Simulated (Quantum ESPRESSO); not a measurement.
# Si2Ru under changes of volume

One of the cells (15.292 Å³/atom); the others are scaled copies at fixed shape and fractional positions:

```xyz
3
Lattice="0.0000 2.8413 2.8413 2.8413 0.0000 2.8413 2.8413 2.8413 0.0000" Properties=species:S:1:pos:R:3 pbc="T T T"
Ru    0.0000    0.0000    0.0000
Si    4.2619    4.2619    4.2619
Si    1.4206    1.4206    1.4206
```

The cell comes from a database or a generator and needn't be the stable form of this composition.

- Program: Quantum ESPRESSO 7.5
- Functional: PBEsol
- Potentials or basis: GBRV 1.5 PBEsol
- Cutoff: 612 eV
- Density cutoff: 4898 eV
- k mesh: 8 × 8 × 8
- Occupations: fermi-dirac, width 0.05 eV
- Spin: no spin polarisation

| volume (Å³/atom) | energy over the lowest point (meV/atom) | pressure (GPa) |
| --- | --- | --- |
| 14.374 | 8.37 | 6.5 |
| 14.680 | 0.23 | 2.1 |
| 14.986 | 0.00 | -1.8 |
| 15.292 | 6.83 | -5.2 |
| 15.598 | 19.81 | -8.1 |
| 15.903 | 37.77 | -10.6 |
| 16.209 | ? | ? |

Q: What does the run at 16.209 Å³/atom give?

A: Energy over the lowest point 60.16 meV/atom; pressure -12.8 GPa.

Worked out: A Birch-Murnaghan fit of order 3 (a polynomial in V^(-2/3)) to the other rows has its minimum at 14.84 Å³/atom with B0 = V·E''(V) = 190 GPa and B' = 5.9. It gives 60.39 meV/atom at 16.209 Å³/atom, against the run's 60.16, and -dE/dV = -12.9 GPa, against -12.8.

Energies are extrapolated to zero smearing.

Timing: 7 timed runs behind this (PBEsol single point; inputs of 3 atoms) took 10 to 14 s of wall time each (median 13 s), on 2 MPI ranks of Intel Xeon Platinum 8375C (Ice Lake). Launch command: `OMP_NUM_THREADS=1 mpirun -n 2 pw.x -nk 2 -in pw.in > pw.out`. The hosts were shared, so the times are rough.
